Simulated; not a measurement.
# AlGaAs2: random displacements

Aim: for AlGaAs2, compute energies and forces of randomly disturbed cells.

Program: an electronic-structure code. Level of theory: DFT PBEsol, scalar-relativistic, plane waves, PAW. These are calculated values, not measurements.

1 further run of the same task is left out (it didn't finish).

## Step 1: The starting structure

It takes space group R3m (No. 160, trigonal). Conventional cell: a = 4.011 Å, b = 4.011 Å, c = 19.638 Å, α = 90.00°, β = 90.00°, γ = 120.00°. Al (site symmetry 3m) has 4 As at 2.45 to 2.46 Å in its first shell of neighbours. Ga (site symmetry 3m) has 4 As at 2.46 Å in its first shell of neighbours. As (site symmetry 3m) is surrounded by 1 Al at 2.46 Å and 3 Ga at 2.46 Å. As (site symmetry 3m) has 3 Al at 2.45 Å and 1 Ga at 2.46 Å in its first shell of neighbours.

Coordinates:

```cif
data_structure
_symmetry_space_group_name_H-M 'P 1'
_symmetry_Int_Tables_number 1
_cell_length_a 6.9435
_cell_length_b 6.9435
_cell_length_c 6.9435
_cell_angle_alpha 33.579
_cell_angle_beta 33.579
_cell_angle_gamma 33.579
_cell_volume 91.22
loop_
_atom_site_label
_atom_site_type_symbol
_atom_site_fract_x
_atom_site_fract_y
_atom_site_fract_z
_atom_site_occupancy
Al1 Al 0.99976 0.99976 0.99976 1
Ga1 Ga 0.50013 0.50013 0.50013 1
As1 As 0.12484 0.12484 0.12484 1
As2 As 0.62527 0.62527 0.62527 1
```

It goes back to an entry of the Materials Project, which need not be the stable form.

No relaxation comes first: the listed cell is the starting point.

## Step 2: The reference cell

Reference values: F = -13895.2903 eV; pressure -0.13 GPa; largest force 0.039 eV/Å; gap on the mesh 0.81 eV. It was computed beforehand with the settings of the runs below.

## Step 3: Next: random displacements

All atoms are moved at random with no net shift, in some cells together with a random strain.

## Step 4: Point rms move = 0.329 Å

input.yaml

```yaml
crystal:
  lattice:
    - [1.9866179676, 1.2039256054, 6.6011826159]
    - [-1.9700065815, 1.2305384235, 6.5913850553]
    - [0.0313530696, -2.3227150882, 6.5765153917]
  atoms:
    - { symbol: Al, position: [0.9238265563, 0.9521795256, 1.1295884851] }
    - { symbol: Ga, position: [0.5790446405, 0.502593234, 0.4433233604] }
    - { symbol: As, position: [0.0784510813, 0.2011660066, 0.0783355413] }
    - { symbol: As, position: [0.6686787219, 0.5940622338, 0.5987536132] }
basis:
  ecutwfc: 420
kpoints:
  mp_grid: { grid: [12, 12, 12] }
hamiltonian:
  xc: pbesol
scf:
  occupations: { method: gaussian, width: 0.05 }
output:
  forces: true
  stress: true
  eigenvalues: true
```

On the command line:

```bash
> dft run input.yaml --threads 2 --pin off --max-ram 5120MiB --backend cpu --events-out ev --progress --plain --runs-dir out
```

Log (excerpt; [...] marks lines left out):

```text
Warning: RAYON_NUM_THREADS=2 ignored (pool sized by the plan → 2); use --threads N
[...]
Pseudopotentials: kind: paw
Pseudopotential: Al, paw, valence charge 3, recommended cutoff 420 eV (normal), Al.paw
Pseudopotential: Ga, paw, valence charge 13, recommended cutoff 420 eV (normal), Ga.paw
Pseudopotential: As, paw, valence charge 15, recommended cutoff 420 eV (normal), As.paw
Functional definition: PBEsol
[...]
Crystal: 4 atoms, lattice volume = 92.289 Å³
Basis set: ecut = 420 eV, 1811 PW (Γ), FFT grids on a1−a2, a1−a3, a3, exchange–correlation on 54×54×96 points (8 copies of the dense FFT grid, shifted against one another)
Bands: 28, of which v1, the nominal top of the filled ones, is band 23 counted from 1 (22 counted from 0)
Symmetry: 1 space group operations
Space group: P1 (ITA 1), of the structure as read, at distance tolerance 4.5e-5 Å
k-points: 868 of 1728 (time reversal used)
[...]
SCF iter   1: F=—  HF=-13893.079188 eV  |F-HF|=—  |Δ(HF+E_count)|=         —  Δρ=2.47e-3  dr2=9.74e-3  ethr=1.77e-3  ⟨swp⟩=6.2  Hψ=112448  notcnv=0
[...]
SCF iter   9: F=-13893.075524 eV  HF=-13893.075524 eV  |F-HF|=7.82e-9  |Δ(HF+E_count)|=   1.52e-7  Δρ=5.60e-6  dr2=5.43e-8  ethr=2.17e-10  ⟨swp⟩=8.0  Hψ=109128  notcnv=0
[...]
SCF converged after 9 iterations
Free energy (F): -13893.075524 eV
[...]
E sigma→0 (E₀):  -13893.075443 eV
Entropy (-TS):   -0.000161 eV (-0.040 meV/atom)
Fermi energy:    7.703952 eV
[...]
--- Forces (eV/Å), atoms counted from 1 ---
  atom   1  Al    -0.23488038     5.42294127     1.54750963
  atom   2  Ga    -2.59007123    -1.17056520    -1.93976617
  atom   3  As     2.72936010     1.22093709    -0.04597825
  atom   4  As     0.09558312    -5.47330886     0.43822325
[...]
--- Stress (GPa, compression-positive) ---
        0.555165       1.976205      -5.008535
        1.976227       8.445788       3.918876
       -5.008516       3.918884      10.437023
  P = ⅓ Tr σ = 6.4793 GPa (64.793 kbar)
--- Band table (eV; the first three rows and the last of 868) ---
[...]
```

It took 89 s on 2 threads of Arm Neoverse V2, shared host; peak memory 1.7 GiB.

## Step 5: Point rms move = 0.049 Å

input.yaml

```yaml
crystal:
  lattice:
    - [2.0056614335, 1.1579691685, 6.5458783057]
    - [-2.0056614335, 1.1579691685, 6.5458783057]
    - [0.0, -2.3159383371, 6.5458783057]
  atoms:
    - { symbol: Al, position: [1.0033663018, 0.9874452396, 1.0077456525] }
    - { symbol: Ga, position: [0.505072149, 0.50979369, 0.4858248318] }
    - { symbol: As, position: [0.1119626207, 0.1238819752, 0.1415312927] }
    - { symbol: As, position: [0.6295999285, 0.6288800953, 0.6148992231] }
basis:
  ecutwfc: 420
kpoints:
  mp_grid: { grid: [12, 12, 12] }
hamiltonian:
  xc: pbesol
scf:
  occupations: { method: gaussian, width: 0.05 }
output:
  forces: true
  stress: true
  eigenvalues: true
```

On the command line:

```bash
> dft run input.yaml --threads 2 --pin off --max-ram 5120MiB --backend cpu --events-out ev --progress --plain --runs-dir out
```

Log (excerpt; [...] marks lines left out):

```text
Warning: RAYON_NUM_THREADS=2 ignored (pool sized by the plan → 2); use --threads N
[...]
[... 5 set-up lines as earlier in the session ...]
[...]
Crystal: 4 atoms, lattice volume = 91.217 Å³
Basis set: ecut = 420 eV, 1779 PW (Γ), FFT grids on a1−a3, a2−a3, a3, exchange–correlation on 54×54×96 points (8 copies of the dense FFT grid, shifted against one another)
Bands: 28, of which v1, the nominal top of the filled ones, is band 23 counted from 1 (22 counted from 0)
[... 2 set-up lines as earlier in the session ...]
k-points: 868 of 1728 (time reversal used)
[...]
SCF iter   1: F=—  HF=-13895.227242 eV  |F-HF|=—  |Δ(HF+E_count)|=         —  Δρ=3.02e-3  dr2=1.54e-2  ethr=1.77e-3  ⟨swp⟩=6.2  Hψ=106465  notcnv=0
[...]
SCF iter   7: F=-13895.221465 eV  HF=-13895.221465 eV  |F-HF|=3.13e-8  |Δ(HF+E_count)|=   4.25e-7  Δρ=5.85e-6  dr2=2.70e-8  ethr=2.17e-10  ⟨swp⟩=5.7  Hψ=103275  notcnv=0
[...]
SCF converged after 7 iterations
Free energy (F): -13895.221465 eV
[...]
E sigma→0 (E₀):  -13895.221465 eV
Fermi energy:    7.554120 eV
[...]
--- Forces (eV/Å), atoms counted from 1 ---
  atom   1  Al    -0.25620161     0.54127481     0.12799982
  atom   2  Ga    -0.15811075    -0.77752909     0.02862753
  atom   3  As     0.19123132     0.81488911    -0.28059306
  atom   4  As     0.22308308    -0.57863150     0.12395273
[...]
--- Stress (GPa, compression-positive) ---
        0.442715       0.494802      -0.330461
        0.494801      -0.080636      -0.116243
       -0.330459      -0.116237      -0.014581
  P = ⅓ Tr σ = 0.1158 GPa (1.158 kbar)
--- Band table (eV; the first three rows and the last of 868) ---
[... band rows left out ...]
[...]
```

Run time: 80 s. Hardware: 2 threads of Arm Neoverse V2, shared host; peak memory 1.7 GiB.

## Step 6: Changing settings: mixing.algorithm msr1, mixing.beta 0.1

input.yaml, as its differences from that of step 5:

```diff
@@ -18,5 +18,6 @@
   occupations: { method: gaussian, width: 0.05 }
+  mixing: { algorithm: msr1, beta: 0.1 }
 output:
   forces: true
+  eigenvalues: true
   stress: true
-  eigenvalues: true
```

On the command line:

```bash
> dft run input.yaml --threads 2 --pin off --max-ram 5120MiB --backend cpu --events-out ev --progress --plain --runs-dir out
```

Log (excerpt; [...] marks lines left out):

```text
Warning: RAYON_NUM_THREADS=2 ignored (pool sized by the plan → 2); use --threads N
[...]
[... 5 set-up lines as earlier in the session ...]
[...]
Crystal: 4 atoms, lattice volume = 91.217 Å³
Basis set: ecut = 420 eV, 1779 PW (Γ), FFT grids on a1−a3, a2−a3, a3, exchange–correlation on 54×54×96 points (8 copies of the dense FFT grid, shifted against one another)
Bands: 28, of which v1, the nominal top of the filled ones, is band 23 counted from 1 (22 counted from 0)
[... 2 set-up lines as earlier in the session ...]
k-points: 868 of 1728 (time reversal used)
[...]
SCF iter   1: F=—  HF=-13895.227242 eV  |F-HF|=—  |Δ(HF+E_count)|=         —  Δρ=3.02e-3  dr2=1.54e-2  ethr=1.77e-3  ⟨swp⟩=6.2  Hψ=106465  notcnv=0
[...]
SCF iter   8: F=-13895.221465 eV  HF=-13895.221465 eV  |F-HF|=1.19e-8  |Δ(HF+E_count)|=   1.04e-6  Δρ=1.18e-5  dr2=7.18e-8  ethr=2.17e-10  ⟨swp⟩=3.1  Hψ=103198  notcnv=0
[...]
SCF converged after 8 iterations
Free energy (F): -13895.221465 eV
[...]
E sigma→0 (E₀):  -13895.221465 eV
Fermi energy:    7.554187 eV
[...]
--- Forces (eV/Å), atoms counted from 1 ---
  atom   1  Al    -0.25620159     0.54127339     0.12803276
  atom   2  Ga    -0.15810817    -0.77751204     0.02859889
  atom   3  As     0.19122925     0.81487964    -0.28058219
  atom   4  As     0.22308317    -0.57863110     0.12394264
[...]
--- Stress (GPa, compression-positive) ---
        0.442729       0.494797      -0.330455
        0.494795      -0.080575      -0.116227
       -0.330454      -0.116221      -0.014561
  P = ⅓ Tr σ = 0.1159 GPa (1.159 kbar)
--- Band table (eV; the first three rows and the last of 868) ---
[... band rows left out ...]
[...]
```

It took 90 s on 2 threads of Arm Neoverse V2, shared host; peak memory 1.7 GiB.

| run | ending | energy change | pressure (GPa) | gap (eV) | force (eV/Å) | cycles | time |
| --- | --- | --- | --- | --- | --- | --- | --- |
| step 5 | converged | 0 | 0.1 | 0.65 | 0.88 | 7 | 80 s |
| variant | converged | 0.0 meV/atom | 0.1 | 0.65 | 0.88 | 8 | 90 s |

Same state: the changed mixing leaves the energy within 0.5 meV/atom. Cost: 8 SCF cycles against 7.

## Step 7: At rms move = 0.369 Å

input.yaml

```yaml
crystal:
  lattice:
    - [1.9883191173, 1.1526977384, 6.4687862919]
    - [-2.006305499, 1.1436825972, 6.4758921141]
    - [-0.0168005321, -2.3765506448, 6.486521371]
  atoms:
    - { symbol: Al, position: [1.0643312407, 1.0239442741, 0.9496857604] }
    - { symbol: Ga, position: [0.4610679927, 0.5122849313, 0.506968565] }
    - { symbol: As, position: [0.074513058, 0.1546141721, 0.0808281487] }
    - { symbol: As, position: [0.6500887086, 0.5591576225, 0.7125185259] }
basis:
  ecutwfc: 420
kpoints:
  mp_grid: { grid: [12, 12, 12] }
hamiltonian:
  xc: pbesol
scf:
  occupations: { method: gaussian, width: 0.05 }
output:
  forces: true
  stress: true
  eigenvalues: true
  write_density: true
  write_potential: true
  elf: true
  volumetric_format: npy
```

On the command line:

```bash
> dft run input.yaml --threads 2 --pin off --max-ram 5120MiB --backend cpu --events-out ev --progress --plain --runs-dir out
```

Log:

```text
Warning: RAYON_NUM_THREADS=2 ignored (pool sized by the plan → 2); use --threads N
basis.fft_grid_basis auto: the FFT boxes are laid along the combinations [[1, -1, 0], [1, 0, 0], [0, -1, 1]] of the cell's own vectors, 3.995, 6.865 and 4.044 Å long. The dense box has 27×48×30 points. Along the cell's own vectors, as sized, it would have 48×48×48, 2.84 times as many. basis.fft_grid_basis: typed keeps the cell's own vectors: state it where this run's energies or levels are differenced outside the engine with another run's, or held beside a run that keeps those vectors. Those combinations have planes normal to reciprocal vector 3, as the cell's own vectors have. Each planar average written beside output.write_density, output.write_potential has a row for each plane of the box: 30. The volumetric files lie along those combinations, not along the cell's own vectors: a cube or XSF file states them, and fields.json those of NumPy files.
Engine: dft, aarch64-unknown-linux-gnu
[... 5 set-up lines as earlier in the session ...]
  exchange = pbesol_x
  correlation = pbesol_c
Crystal: 4 atoms, lattice volume = 91.195 Å³
Basis set: ecut = 420 eV, 1781 PW (Γ), FFT grids on a1−a2, a1, −a2+a3, exchange–correlation on 54×96×60 points (8 copies of the dense FFT grid, shifted against one another)
Bands: 28, of which v1, the nominal top of the filled ones, is band 23 counted from 1 (22 counted from 0)
[... 2 set-up lines as earlier in the session ...]
k-points: 868 of 1728 (time reversal used)
Non-local potential: Al, projectors of the file, l = 0: 2, l = 1: 2, l = 2: 1
Non-local potential: Ga, projectors of the file, l = 0: 2, l = 1: 2, l = 2: 3, l = 3: 1
Non-local potential: As, projectors of the file, l = 0: 2, l = 1: 2, l = 2: 3, l = 3: 1
PAW form: soft (Blöchl's): semilocal exchange-correlation on the pseudo side does not see the compensation charge
PAW frozen core: Al, regenerated for the run's functional, and the local potential with it (the file was generated under x = pbe(κ = 0.804, μ = 0.2195149727645171), c = pbe(β = 0.06672455060314922))
PAW frozen core: Ga, regenerated for the run's functional, and the local potential with it (the file was generated under x = pbe(κ = 0.804, μ = 0.2195149727645171), c = pbe(β = 0.06672455060314922))
PAW frozen core: As, regenerated for the run's functional, and the local potential with it (the file was generated under x = pbe(κ = 0.804, μ = 0.2195149727645171), c = pbe(β = 0.06672455060314922))
PAW one-centre angular grid: Al, 110 points (default); XC on 64 Gauss nodes
PAW one-centre angular grid: Ga, 590 points (default); XC on 64 Gauss nodes
PAW one-centre angular grid: As, 590 points (default); XC on 64 Gauss nodes
Initial density: superposition of atomic densities (neutral atoms: chi_scale 0, normalization atom), corrected by the library's trained network
Initial wavefunctions: pseudopotential atomic-orbital guess
Functional: x = pbesol(κ = 0.804, μ = 0.12345679012345678), c = pbesol(β = 0.046)
SCF iter   1: F=—  HF=-13889.720873 eV  |F-HF|=—  |Δ(HF+E_count)|=         —  Δρ=3.09e-3  dr2=1.40e-2  ethr=1.77e-3  ⟨swp⟩=6.5  Hψ=108199  notcnv=0
preconditioner: auto → Kerker (q_TF=auto, 2.434 Å⁻¹)  [metal: Δε(μ)=0.006 eV  Ē_g=12.319 eV  σ=0.050 eV  W_gap=0.06  n_scr=28 (ndim 8)  ℏωp=19.8 eV  f_vac=0.061  D(μ)=0.47/eV (n_scr^D=0)]
SCF iter   2: F=—  HF=-13889.719480 eV  |F-HF|=—  |Δ(HF+E_count)|=   1.39e-3  Δρ=1.74e-3  dr2=4.67e-3  ethr=3.04e-5  ⟨swp⟩=3.0  Hψ=53374  notcnv=0  defer=52
SCF iter   3: F=—  HF=-13889.718657 eV  |F-HF|=—  |Δ(HF+E_count)|=   8.23e-4  Δρ=7.46e-4  dr2=1.10e-3  ethr=1.01e-5  ⟨swp⟩=2.5  Hψ=34879  notcnv=0  defer=52
SCF iter   4: F=—  HF=-13889.718368 eV  |F-HF|=—  |Δ(HF+E_count)|=   2.89e-4  Δρ=2.97e-4  dr2=1.59e-4  ethr=2.38e-6  ⟨swp⟩=2.0  Hψ=34757  notcnv=0  defer=52
SCF iter   5: F=—  HF=-13889.718372 eV  |F-HF|=—  |Δ(HF+E_count)|=   3.54e-6  Δρ=1.40e-4  dr2=2.83e-5  ethr=3.45e-7  ⟨swp⟩=2.0  Hψ=34763  notcnv=0  defer=52
SCF iter   6: F=—  HF=-13889.718410 eV  |F-HF|=—  |Δ(HF+E_count)|=   3.77e-5  Δρ=5.94e-5  dr2=5.49e-6  ethr=6.14e-8  ⟨swp⟩=2.0  Hψ=39120  notcnv=0  defer=74
SCF iter   7: F=—  HF=-13889.718411 eV  |F-HF|=—  |Δ(HF+E_count)|=   1.37e-6  Δρ=2.50e-5  dr2=1.35e-6  ethr=1.19e-8  ⟨swp⟩=2.0  Hψ=43445  notcnv=0  defer=79
SCF iter   8: F=—  HF=-13889.718411 eV  |F-HF|=—  |Δ(HF+E_count)|=   3.87e-7  Δρ=9.06e-6  dr2=2.47e-7  ethr=2.94e-9  ⟨swp⟩=2.4  Hψ=41783  notcnv=0  defer=83
SCF iter   9: F=-13889.718411 eV  HF=-13889.718411 eV  |F-HF|=7.83e-8  |Δ(HF+E_count)|=   3.44e-8  Δρ=4.29e-6  dr2=6.06e-8  ethr=2.17e-10  ⟨swp⟩=12.0  Hψ=182585  notcnv=0
SCF 1 converged in 9 iterations: F = -13889.718411 eV  dr2 = 6.06e-8
SCF converged after 9 iterations
Free energy (F): -13889.718411 eV
Harris-Foulkes:  -13889.718411 eV  (|F-HF|=7.83e-8)
Internal energy: -13889.717831 eV  (E = F + TS)
E sigma→0 (E₀):  -13889.718121 eV
Entropy (-TS):   -0.000581 eV (-0.145 meV/atom)
Fermi energy:    7.247309 eV
--- Per-component energies (eV) ---
  E_band       = -607.831541
  E_kinetic    = 353.416456
  E_local      = -6312.941597  (includes V_loc(G=0)·N_el)
  E_nonlocal   = -898.415922
  E_hartree    = 3224.942844
  E_xc         = -267.872482
  E_vxc        = -248.698715  (∫ρ·V_xc dr)
  E_paw        = -5990.006715  (= ΣΔE_a)
  E_vpaw       = 48.924147  (= ΣTr[D̂ρ^β])
  E_aug_tail   = -0.000106  (compensation charges beyond the density's cutoff)
  E_ewald      = -4001.655283
  E_core_change = 2.814974  (= ΣΔE_core)
  E_smearing   = -0.000581  (= −TS)
  E_closure    = -0.000000  (closes the sum)
  Σ components = -13889.718411   (vs F -13889.718411, Δ=0.00e0)
--- Forces (eV/Å), atoms counted from 1 ---
  atom   1  Al     4.60461673    -0.84666736   -16.57393574
  atom   2  Ga    -0.06326040     0.50114522     0.65840760
  atom   3  As    -2.08313195    -2.17056181    19.02925729
  atom   4  As    -2.45821661     2.51606977    -3.11367544
  max |Σ_I F_I| component: 5.37e-5 eV/Å
--- Stress (GPa, compression-positive) ---
       10.096874      -1.597090      -5.306029
       -1.597089      -2.090110      -5.431384
       -5.306045      -5.431380      50.878194
  P = ⅓ Tr σ = 19.6283 GPa (196.283 kbar)
--- Band table (eV; the first three rows and the last of 868) ---
  k-point 0: bands = ["-28.4862", "-28.3757", "-28.3650", "-28.2584", "-28.2563", "-27.7370", "-27.7365", "-27.6975", "-27.6526", "-27.6465", "-7.7613", "-7.7388", "-7.7228", "-7.7031", "-7.6885", "-6.0355", "-3.5570", "0.6179", "4.8178", "5.5338", "6.0921", "6.9284", "7.3364", "7.7605", "9.6081", "10.3782", "10.5636", "11.0505"]
  k-point 1: bands = ["-28.4862", "-28.3758", "-28.3650", "-28.2584", "-28.2562", "-27.7370", "-27.7364", "-27.6975", "-27.6526", "-27.6464", "-7.7672", "-7.7366", "-7.7208", "-7.7033", "-7.6894", "-5.9771", "-3.5252", "0.6588", "4.6826", "4.9548", "6.1197", "6.8242", "6.9598", "8.0706", "9.8211", "10.3582", "10.7977", "11.1913"]
  k-point 2: bands = ["-28.4861", "-28.3758", "-28.3650", "-28.2584", "-28.2560", "-27.7370", "-27.7364", "-27.6976", "-27.6525", "-27.6462", "-7.7811", "-7.7319", "-7.7163", "-7.7038", "-7.6912", "-5.8091", "-3.4386", "0.7616", "3.9078", "4.6050", "5.5356", "6.2856", "6.7136", "8.5211", "9.9477", "10.3783", "11.1710", "11.6132"]
  k-point 867: bands = ["-28.4862", "-28.3758", "-28.3650", "-28.2584", "-28.2563", "-27.7370", "-27.7365", "-27.6975", "-27.6526", "-27.6465", "-7.7615", "-7.7393", "-7.7232", "-7.7032", "-7.6885", "-5.8986", "-3.9831", "1.8821", "4.1417", "4.9084", "5.5747", "6.6048", "7.2568", "8.7145", "9.2108", "10.6143", "10.8515", "11.3374"]
```

It took 2.2 min on 2 threads of Arm Neoverse V2, shared host; peak memory 1.7 GiB.

Density in a lattice plane of the grid's cell (edges 6.86 and 4.04 Å, at 0.728 of the third edge), which holds As.

Values in e/Å³, 8 rows by 12 columns:
```
 0.98  0.34  0.27  0.48  0.67  0.42  0.23  0.12  0.09  0.18  0.65  2.59
 3.99  0.35  0.12  0.13  0.19  0.26  0.35  0.25  0.16  0.30  2.77 25.05
 2.26  0.28  0.07  0.05  0.10  0.24  0.55  0.39  0.19  0.29  1.80 13.23
 0.49  0.18  0.08  0.08  0.12  0.21  0.34  0.24  0.13  0.16  0.39  0.85
 0.19  0.14  0.15  0.25  0.34  0.29  0.19  0.10  0.06  0.06  0.11  0.20
 0.13  0.17  0.39  1.23  2.64  0.64  0.19  0.06  0.03  0.03  0.05  0.09
 0.18  0.23  0.67  6.94 21.29  1.76  0.22  0.05  0.02  0.03  0.07  0.13
 0.38  0.29  0.56  3.36  8.73  1.03  0.22  0.06  0.04  0.07  0.19  0.37
```
Columns run along the first of these edges and rows up along the second, over one cell in 12 and 8 even steps from the bottom left corner. Atoms in the plane (fractional): As at (0.31, 0.08), As at (0.92, 0.71).

ELF in the same plane.

Ten even steps from ' ' (0.02) to '@' (0.79):
```
@@%%**++##%%######%%%%%%**==--::::==**##%%%%%%@@
##%%**====++**####%%%%**==----====**######++==++
++##**==::::--++****++==------==**##%%##**::::::
++##**==..    ..::--------------**%%%%##**::::::
##%%##==..      ::--------------++##%%%%##**++**
@@%%**--......::--====--------==++++**####%%%%%%
@@##==::::--++**######++==----------==++**##%%@@
**++--==**########%%%%%%**==--::......::--==****
==--==##@@@@%%****##%%%%##==::          ....::--
==--==%%@@@@**--::==##%%##==..          ..::--==
##====##@@%%++::..--##%%##==..      ..::==**####
@@##==**@@%%**==--++%%%%##==..    ..==**%%%%@@@@
```
Columns run along the first of these edges and rows up along the second, over one cell in 24 and 12 even steps from the bottom left corner. Atoms in the plane (fractional): As at (0.31, 0.08), As at (0.92, 0.71).

Both are smooth fields of the valence electrons: close to the nuclei they are not physical.

The highest ELF values outside the cores: 0.91 on the Al–As line, 0.9 Å from Al; 0.85 between the atoms, 0.9 Å from Al; 0.81 on the As–Al line, 1.3 Å from As.

## Step 8: rms move = 0.265 Å

input.yaml

```yaml
crystal:
  lattice:
    - [2.0502883626, 1.1164851146, 6.5728921601]
    - [-1.9898590361, 1.1493266082, 6.5485668978]
    - [0.058656231, -2.3994048535, 6.584362221]
  atoms:
    - { symbol: Al, position: [1.06663788, 0.9048846365, 1.0108040739] }
    - { symbol: Ga, position: [0.4721388472, 0.5627255779, 0.4847239715] }
    - { symbol: As, position: [0.0927461964, 0.1426903701, 0.1668694735] }
    - { symbol: As, position: [0.6184780763, 0.6397004155, 0.5876034811] }
basis:
  ecutwfc: 420
kpoints:
  mp_grid: { grid: [12, 12, 12] }
hamiltonian:
  xc: pbesol
scf:
  occupations: { method: gaussian, width: 0.05 }
output:
  forces: true
  stress: true
  eigenvalues: true
```

On the command line:

```bash
> dft run input.yaml --threads 2 --pin off --max-ram 5120MiB --backend cpu --events-out ev --progress --plain --runs-dir out
```

Log (excerpt; [...] marks lines left out):

```text
[...]
SCF converged after 7 iterations
Free energy (F): -13893.839304 eV
[...]
E sigma→0 (E₀):  -13893.839304 eV
Fermi energy:    7.377155 eV
[...]
--- Forces (eV/Å), atoms counted from 1 ---
  atom   1  Al    -2.17454171     0.10321357     1.68144190
  atom   2  Ga     0.46689114    -1.24904899    -3.35340802
  atom   3  As    -0.40220502     1.35850138    -1.89507240
  atom   4  As     2.10984357    -0.21265767     3.56702210
[...]
--- Stress (GPa, compression-positive) ---
        1.721086       2.582985       0.576676
        2.582986      -0.554994      -1.033491
        0.576680      -1.033480       9.689400
  P = ⅓ Tr σ = 3.6185 GPa (36.185 kbar)
--- Band table (eV; the first three rows and the last of 868) ---
[...]
```

Run time: 90 s. Hardware: 2 threads of Arm Neoverse V2, shared host; peak memory 1.7 GiB.

(Continued in part 2 of 2.)
